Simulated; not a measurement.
# Si on a Ti(111) slab cut from the Fm-3m phase: a probe moved over the surface at fixed height, part 2 of 4

Aim: map the energy of Si on a Ti(111) slab cut from the Fm-3m phase (12 atoms of substrate and one adsorbate in a 2 × 2 cell) over two coordinates, and find its wells, ridges and stiffness.

DFT PBE+D3(BJ), scalar-relativistic, plane waves, PAW. Earlier steps stand in the parts before.

## Step 7: Grid point (1/6, 2/6) of the map's two axes

input.yaml reads:

```yaml
crystal:
  lattice:
    - [5.7099611434, 0.0, 0.0]
    - [-2.8549805717, 4.9449714048, 0.0]
    - [0.0, 0.0, 21.5932633302]
  atoms:
    - { symbol: Ti, position: [0.3333333333, 0.1666666667, 0.1852429593] }
    - { symbol: Ti, position: [0.3333333333, 0.6666666667, 0.1852429593] }
    - { symbol: Ti, position: [0.8333333333, 0.1666666667, 0.1852429593] }
    - { symbol: Ti, position: [0.8333333333, 0.6666666667, 0.1852429593] }
    - { symbol: Ti, position: [0.1666666667, 0.3333333333, 0.2894365806] }
    - { symbol: Ti, position: [0.1666666667, 0.8333333333, 0.2894365806] }
    - { symbol: Ti, position: [0.6666666667, 0.3333333333, 0.2894365806] }
    - { symbol: Ti, position: [0.6666666667, 0.8333333333, 0.2894365806] }
    - { symbol: Ti, position: [0.0, 0.0, 0.3933293083] }
    - { symbol: Ti, position: [0.0, 0.5, 0.3933293083] }
    - { symbol: Ti, position: [0.5, 0.0, 0.3933293083] }
    - { symbol: Ti, position: [0.5, 0.5, 0.3933293083] }
    - { symbol: Si, position: [0.0833333333, 0.1666666667, 0.5368926018] }
basis:
  ecutwfc: 420
kpoints:
  mp_grid: { grid: [6, 6, 1] }
hamiltonian:
  xc: pbe
  pseudopotentials: { kind: paw, paw: { folder: soft_1 } }
  dispersion: d3bj
scf:
  occupations: { method: gaussian, width: 0.1 }
output:
  forces: true
  eigenvalues: true
efield:
  axis: 3
  dipole_correction: true
  ramp_width: 0.04
```

Started as:

```bash
$ dft run input.yaml --threads 2 --pin off --max-ram 6144MiB --backend cpu --events-out ev --progress --plain --runs-dir out
```

What it wrote:

```text
Warning: RAYON_NUM_THREADS=2 ignored (pool sized by the plan → 2); use --threads N
Engine: dft, x86_64-unknown-linux-gnu
Pseudopotentials: kind: paw
Pseudopotential: Ti, paw, valence charge 12, recommended cutoff 420 eV (normal), <dir>
Pseudopotential: Si, paw, valence charge 4, recommended cutoff 420 eV (normal), <dir>
Functional definition: PBE
  parameter kappa = 0.804
  parameter beta = 0.06672455060314922
  exchange = pbe_x(kappa = kappa, mu = beta*pi^2/3)
  correlation = pbe_c(beta = beta)
Crystal: 13 atoms, lattice volume = 609.699 Å³
Basis set: ecut = 420 eV, 11989 PW (Γ), exchange–correlation on 80×80×300 points (8 copies of the dense FFT grid, shifted against one another)
Bands: 89, of which v1, the nominal top of the filled ones, is band 74 counted from 1 (73 counted from 0)
Symmetry: 2 space group operations
Space group: Cm (ITA 8), of the structure as read, at distance tolerance 8.5e-5 Å
k-points: 13 of 36 (time reversal used)
Non-local potential: Ti, projectors of the file, l = 0: 3, l = 1: 2, l = 2: 3, l = 3: 1
Non-local potential: Si, projectors of the file, l = 0: 2, l = 1: 2, l = 2: 1
PAW form: soft (Blöchl's): semilocal exchange-correlation on the pseudo side does not see the compensation charge
PAW one-centre angular grid: Ti, 590 points (default); XC on 64 Gauss nodes
PAW one-centre angular grid: Si, 110 points (default); XC on 64 Gauss nodes
Initial density: superposition of atomic densities (neutral atoms: chi_scale 0, normalization atom)
Initial wavefunctions: pseudopotential atomic-orbital guess
Functional: x = pbe(κ = 0.804, μ = 0.2195149727645171), c = pbe(β = 0.06672455060314922)
SCF iter   1: F=—  HF=-30644.941891 eV  |F-HF|=—  |Δ(HF+E_count)|=         —  Δρ=5.82e-2  dr2=2.60e2  ethr=3.10e-3  p=0.000 e·Å  D=4.92e-7 V/Å  ΔV_dip=-0.00 eV  dr2_dipole=1.34e1  V_vac-E_F(+/−)=8.06/8.06 eV  ⟨swp⟩=10.5  Hψ=5887  notcnv=0
efield: sawtooth ramp at fractional position 0.8411 (placed from the atoms, in the widest stretch of the axis that holds none; the zero of the levels goes with the place), width 0.0400; the density the first Hamiltonian is built on has a dipole p = 0.000 e·Å; the dipole correction subtracts the counter field D = 4.92e-7 V/Å, which shifts the + side's vacuum level by -0.00 eV against the − side's; the planar-averaged density in the ramp window peaks in size at 1.5e-6 e/Å³
preconditioner: auto → LDOS  [metal: Δε(μ)=0.011 eV  Ē_g=2.781 eV  σ=0.100 eV  W_gap=0.06  n_scr=80 (ndim 8)  ℏωp=10.8 eV  f_vac=0.517  D(μ)=25.09/eV (n_scr^D=228)  β→1.0]
SCF iter   2: F=—  HF=-30641.603183 eV  |F-HF|=—  |Δ(HF+E_count)|=    3.34e0  Δρ=4.78e-2  dr2=2.40e2  ethr=3.10e-3  p=0.570 e·Å  D=1.69e-1 V/Å  ΔV_dip=-3.65 eV  dr2_dipole=8.37e1  V_vac-E_F(+/−)=0.18/3.83 eV  ⟨swp⟩=13.5  Hψ=9514  notcnv=0  defer=32
SCF iter   3: F=—  HF=-30627.851730 eV  |F-HF|=—  |Δ(HF+E_count)|=    1.38e1  Δρ=1.06e-2  dr2=2.88e0  ethr=3.10e-3  p=0.290 e·Å  D=8.59e-2 V/Å  ΔV_dip=-1.86 eV  dr2_dipole=1.58e0  V_vac-E_F(+/−)=3.51/5.36 eV  ⟨swp⟩=10.9  Hψ=4248  notcnv=0  defer=51
SCF iter   4: F=—  HF=-30627.879562 eV  |F-HF|=—  |Δ(HF+E_count)|=   2.78e-2  Δρ=4.72e-3  dr2=8.39e-1  ethr=1.94e-3  p=0.195 e·Å  D=5.80e-2 V/Å  ΔV_dip=-1.25 eV  dr2_dipole=4.50e-2  V_vac-E_F(+/−)=3.93/5.18 eV  ⟨swp⟩=6.7  Hψ=2044  notcnv=0  defer=50
SCF iter   5: F=—  HF=-30627.872050 eV  |F-HF|=—  |Δ(HF+E_count)|=   7.51e-3  Δρ=2.38e-3  dr2=8.55e-2  ethr=5.67e-4  p=0.048 e·Å  D=1.42e-2 V/Å  ΔV_dip=-0.31 eV  dr2_dipole=6.83e-5  V_vac-E_F(+/−)=4.63/4.94 eV  ⟨swp⟩=3.0  Hψ=1825  notcnv=0  defer=49
SCF iter   6: F=—  HF=-30627.868664 eV  |F-HF|=—  |Δ(HF+E_count)|=   3.39e-3  Δρ=1.15e-3  dr2=6.47e-2  ethr=5.78e-5  p=0.024 e·Å  D=7.22e-3 V/Å  ΔV_dip=-0.16 eV  dr2_dipole=1.86e-2  V_vac-E_F(+/−)=4.63/4.79 eV  ⟨swp⟩=3.1  Hψ=1776  notcnv=0  defer=44
SCF iter   7: F=—  HF=-30627.868224 eV  |F-HF|=—  |Δ(HF+E_count)|=   4.40e-4  Δρ=8.28e-4  dr2=1.11e-2  ethr=4.37e-5  p=0.038 e·Å  D=1.14e-2 V/Å  ΔV_dip=-0.25 eV  dr2_dipole=3.38e-4  V_vac-E_F(+/−)=4.47/4.71 eV  ⟨swp⟩=2.5  Hψ=1281  notcnv=0  defer=46
SCF iter   8: F=—  HF=-30627.867515 eV  |F-HF|=—  |Δ(HF+E_count)|=   7.09e-4  Δρ=4.23e-4  dr2=8.71e-3  ethr=7.49e-6  p=0.034 e·Å  D=1.01e-2 V/Å  ΔV_dip=-0.22 eV  dr2_dipole=2.52e-3  V_vac-E_F(+/−)=4.47/4.69 eV  ⟨swp⟩=3.6  Hψ=2169  notcnv=0  defer=44
SCF iter   9: F=—  HF=-30627.867432 eV  |F-HF|=—  |Δ(HF+E_count)|=   8.28e-5  Δρ=1.76e-4  dr2=1.87e-3  ethr=5.89e-6  p=0.028 e·Å  D=8.18e-3 V/Å  ΔV_dip=-0.18 eV  dr2_dipole=4.75e-4  V_vac-E_F(+/−)=4.50/4.68 eV  ⟨swp⟩=2.1  Hψ=1290  notcnv=0  defer=42
SCF iter  10: F=—  HF=-30627.867417 eV  |F-HF|=—  |Δ(HF+E_count)|=   1.51e-5  Δρ=3.03e-5  dr2=1.39e-5  ethr=1.26e-6  p=0.024 e·Å  D=7.10e-3 V/Å  ΔV_dip=-0.15 eV  dr2_dipole=3.62e-6  V_vac-E_F(+/−)=4.51/4.67 eV  ⟨swp⟩=2.4  Hψ=1267  notcnv=0  defer=42
SCF iter  11: F=—  HF=-30627.867552 eV  |F-HF|=—  |Δ(HF+E_count)|=   1.35e-4  Δρ=1.33e-5  dr2=1.61e-6  ethr=9.36e-9  p=0.023 e·Å  D=6.93e-3 V/Å  ΔV_dip=-0.15 eV  dr2_dipole=2.62e-11  V_vac-E_F(+/−)=4.51/4.66 eV  ⟨swp⟩=4.7  Hψ=2101  notcnv=0  defer=42
SCF iter  12: F=—  HF=-30627.867553 eV  |F-HF|=—  |Δ(HF+E_count)|=   1.18e-6  Δρ=4.84e-6  dr2=2.61e-7  ethr=1.09e-9  p=0.023 e·Å  D=6.87e-3 V/Å  ΔV_dip=-0.15 eV  dr2_dipole=1.24e-9  V_vac-E_F(+/−)=4.51/4.66 eV  ⟨swp⟩=2.8  Hψ=1798  notcnv=0  defer=42
SCF iter  13: F=-30627.867554 eV  HF=-30627.867554 eV  |F-HF|=1.76e-8  |Δ(HF+E_count)|=   2.55e-7  Δρ=1.63e-6  dr2=2.64e-8  ethr=6.76e-11  p=0.023 e·Å  D=6.85e-3 V/Å  ΔV_dip=-0.15 eV  dr2_dipole=1.09e-10  V_vac-E_F(+/−)=4.51/4.66 eV  ⟨swp⟩=25.1  Hψ=7452  notcnv=0
SCF 1 converged in 13 iterations: F = -30627.867554 eV  dr2 = 2.64e-8
SCF converged after 13 iterations
Free energy (F): -30627.867554 eV
Harris-Foulkes:  -30627.867554 eV  (|F-HF|=1.76e-8)
Internal energy: -30627.747819 eV  (E = F + TS)
E sigma→0 (E₀):  -30627.807687 eV
Entropy (-TS):   -0.119734 eV (-9.210 meV/atom)
Fermi energy:    1.996471 eV
Dipole field:    D = 0.006853 V/Å  (p = 0.023091 e·Å, saw-weighted, corrected)
Work function:   Φ+ = 4.5130 eV   Φ− = 4.6609 eV
Levels:          The Fermi level and band energies are counted from a zero that moves with the ramp; work functions are not
--- Per-component energies (eV) ---
  E_band       = -3517.326439
  E_kinetic    = 3418.913393
  E_local      = -126184.737033  (includes V_loc(G=0)·N_el)
  E_nonlocal   = 754.882410
  E_hartree    = 61186.429550
  E_xc         = -1443.545513
  E_vxc        = -1783.730198  (∫ρ·V_xc dr)
  E_paw        = -13021.728161  (= ΣΔE_a)
  E_vpaw       = -2096.894270  (= ΣTr[D̂ρ^β])
  E_aug_tail   = -0.000848  (compensation charges beyond the density's cutoff)
  E_efield     = 0.000079  (sawtooth field / dipole correction)
  E_vefield    = 1.424656  (∫n·V_field dr)
  E_ewald      = 44667.580660
  E_disp       = -5.542356  (pairwise vdW)
  E_smearing   = -0.119734  (= −TS)
  E_closure    = 0.000000  (closes the sum)
  Σ components = -30627.867554   (vs F -30627.867554, Δ=0.00e0)
--- Forces (eV/Å), atoms counted from 1 ---
  atom   1  Ti     0.00820912    -0.02154493     0.05172260
  atom   2  Ti     0.00000000     0.01470165     0.07397331
  atom   3  Ti    -0.00820912    -0.02154493     0.05172260
  atom   4  Ti     0.00000000     0.01458266     0.05059342
  atom   5  Ti     0.00000000     0.08155587    -0.27477138
  atom   6  Ti     0.03827120    -0.03073360    -0.23062020
  atom   7  Ti     0.00000000     0.01447267    -0.20338023
  atom   8  Ti    -0.03827120    -0.03073360    -0.23062020
  atom   9  Ti     0.00000000     0.30330514     1.02177665
  atom  10  Ti     0.23705310    -0.15044046     0.76840220
  atom  11  Ti     0.00000000     0.03496935     0.69175564
  atom  12  Ti    -0.23705310    -0.15044046     0.76840220
  atom  13  Si     0.00000000    -0.05814639    -2.53892072
  max |Σ_I F_I| component: 3.59e-5 eV/Å
--- Band table (eV; the first three rows and the last of 13) ---
  k-point 0: bands = ["-54.8043", "-54.7256", "-54.7149", "-54.6968", "-54.6294", "-54.6191", "-54.6148", "-54.6145", "-54.4436", "-54.3591", "-54.3587", "-54.3507", "-31.3718", "-31.3524", "-31.3451", "-31.2947", "-31.2777", "-31.2740", "-31.2702", "-31.2068", "-31.1960", "-31.1757", "-31.0604", "-30.9896", "-30.9784", "-30.9261", "-30.8677", "-30.8541", "-30.8460", "-30.8016", "-30.8013", "-30.7986", "-30.7984", "-30.7980", "-30.7896", "-30.7015", "-30.7015", "-30.6550", "-30.6546", "-30.5965", "-30.5944", "-30.5864", "-30.5508", "-30.5122", "-30.5085", "-30.5048", "-30.3828", "-30.3816", "-4.5010", "-3.6135", "-2.2200", "-1.0430", "-0.5925", "-0.5866", "-0.5777", "-0.3847", "-0.3701", "-0.3689", "0.0606", "0.0772", "0.0804", "0.2950", "0.3020", "0.3028", "0.9953", "1.0173", "1.0382", "1.3821", "1.8938", "2.1044", "2.1492", "2.3163", "2.4151", "2.4591", "2.5407", "2.6444", "2.7250", "2.7253", "2.7573", "2.7883", "2.8282", "2.9298", "2.9315", "2.9364", "2.9527", "2.9532", "2.9827", "2.9828", "3.1813"]
  k-point 1: bands = ["-54.7977", "-54.7205", "-54.7174", "-54.6968", "-54.6315", "-54.6241", "-54.6171", "-54.6145", "-54.4378", "-54.3636", "-54.3587", "-54.3520", "-31.3433", "-31.3295", "-31.3142", "-31.2811", "-31.2525", "-31.2520", "-31.2356", "-31.1916", "-31.1814", "-31.1567", "-31.0578", "-31.0014", "-30.9850", "-30.9413", "-30.8871", "-30.8771", "-30.8407", "-30.8281", "-30.8268", "-30.7906", "-30.7890", "-30.7875", "-30.7773", "-30.7446", "-30.7116", "-30.7024", "-30.6645", "-30.5898", "-30.5895", "-30.5799", "-30.5428", "-30.5306", "-30.5290", "-30.4988", "-30.4205", "-30.3900", "-4.4681", "-3.4196", "-2.0314", "-0.8578", "-0.6672", "-0.4805", "-0.4788", "-0.4446", "-0.2787", "-0.2699", "0.1902", "0.2421", "0.2487", "0.3929", "0.4016", "0.4069", "1.0294", "1.0525", "1.0791", "1.3725", "1.8711", "1.8839", "2.0281", "2.2366", "2.3005", "2.3879", "2.4012", "2.4805", "2.6083", "2.6509", "2.6616", "2.6805", "2.8137", "2.8376", "2.8585", "2.8753", "2.9510", "2.9817", "3.0042", "3.0502", "3.0533"]
  k-point 2: bands = ["-54.7800", "-54.7337", "-54.6985", "-54.6969", "-54.6442", "-54.6352", "-54.6176", "-54.6146", "-54.4220", "-54.3786", "-54.3587", "-54.3530", "-31.2836", "-31.2730", "-31.2470", "-31.2284", "-31.1986", "-31.1981", "-31.1643", "-31.1488", "-31.1287", "-31.1126", "-31.0539", "-31.0228", "-31.0074", "-30.9788", "-30.9381", "-30.9298", "-30.8878", "-30.8872", "-30.8557", "-30.8187", "-30.8155", "-30.7642", "-30.7619", "-30.7555", "-30.7381", "-30.7320", "-30.6914", "-30.5949", "-30.5909", "-30.5694", "-30.5683", "-30.5629", "-30.5391", "-30.5185", "-30.4763", "-30.4131", "-4.4066", "-2.8603", "-1.5135", "-1.2029", "-0.4800", "-0.3627", "-0.2325", "-0.2322", "-0.0129", "-0.0078", "0.3535", "0.6500", "0.6618", "0.6669", "0.6846", "0.6948", "1.1138", "1.1486", "1.1880", "1.2888", "1.5815", "1.6797", "1.7324", "1.8536", "1.8757", "2.0342", "2.0650", "2.1580", "2.2806", "2.4106", "2.4143", "2.4302", "2.5098", "2.5909", "2.5984", "2.6887", "2.8548", "2.8849", "2.9393", "3.0093", "3.0735"]
  k-point 12: bands = ["-54.7714", "-54.7270", "-54.7129", "-54.6814", "-54.6541", "-54.6356", "-54.6328", "-54.6059", "-54.4083", "-54.3864", "-54.3700", "-54.3475", "-31.2519", "-31.2264", "-31.2117", "-31.1909", "-31.1710", "-31.1385", "-31.1270", "-31.1198", "-31.0938", "-31.0654", "-31.0558", "-31.0434", "-31.0233", "-31.0125", "-30.9874", "-30.9686", "-30.9553", "-30.9068", "-30.8802", "-30.8442", "-30.8261", "-30.7719", "-30.7654", "-30.7440", "-30.7265", "-30.7182", "-30.6875", "-30.6548", "-30.5893", "-30.5862", "-30.5742", "-30.5562", "-30.5423", "-30.5331", "-30.4802", "-30.4416", "-4.3779", "-2.3408", "-1.4802", "-1.0620", "-0.7550", "-0.4879", "-0.0761", "0.0552", "0.1932", "0.4163", "0.4777", "0.7601", "0.8277", "0.8752", "0.9139", "0.9322", "1.1266", "1.1588", "1.2040", "1.4266", "1.4510", "1.4746", "1.5526", "1.6292", "1.6488", "1.6828", "1.8483", "1.9988", "2.0212", "2.1118", "2.1818", "2.1935", "2.2237", "2.3140", "2.5261", "2.5717", "2.6619", "2.7883", "2.9192", "3.0493", "3.0675"]
```

Wall time 17 s (2 threads of AMD EPYC 9R45 (Zen 5), shared host); peak memory 1.2 GiB.

From the log: work function 4.51 eV (top face), 4.66 eV (bottom face); dipole along +c 0.023 e·Å per cell.

## Step 8: Grid point (2/6, 1/6) of the map's two axes

Changes to input.yaml since step 7:

```diff
@@ -18,3 +18,3 @@
     - { symbol: Ti, position: [0.5, 0.5, 0.3933293083] }
-    - { symbol: Si, position: [0.0833333333, 0.1666666667, 0.5368926018] }
+    - { symbol: Si, position: [0.1666666667, 0.0833333333, 0.5368926018] }
 basis:
```

Started as:

```bash
$ dft run input.yaml --threads 2 --pin off --max-ram 6144MiB --backend cpu --events-out ev --progress --plain --runs-dir out
```

What it wrote (excerpt; [...] marks lines left out):

```text
[...]
SCF converged after 13 iterations
Free energy (F): -30627.856620 eV
[...]
E sigma→0 (E₀):  -30627.796708 eV
Entropy (-TS):   -0.119825 eV (-9.217 meV/atom)
Fermi energy:    1.996519 eV
Dipole field:    D = 0.006815 V/Å  (p = 0.022963 e·Å, saw-weighted, corrected)
Work function:   Φ+ = 4.5136 eV   Φ− = 4.6607 eV
[...]
  atom   2  Ti    -0.00243321    -0.00140482     0.07389530
  atom   3  Ti     0.00521685    -0.00764562     0.05256176
  atom   4  Ti    -0.00401288     0.00834074     0.05256176
  atom   5  Ti    -0.03310073     0.07338213    -0.24526529
  atom   6  Ti     0.04700042    -0.06535714    -0.24526529
  atom   7  Ti     0.02562825     0.01479648    -0.20083056
  atom   8  Ti    -0.03657470    -0.02111641    -0.25075040
[...]
--- Band table (eV; the first three rows and the last of 13) ---
[...]
```

Run time: 17 s. Hardware: 2 threads of AMD EPYC 9R45 (Zen 5), shared host; peak memory 1.2 GiB.

This gives work function 4.51 eV (top face), 4.66 eV (bottom face); dipole along +c 0.023 e·Å per cell.

(Part 2 of 4 ends here.)
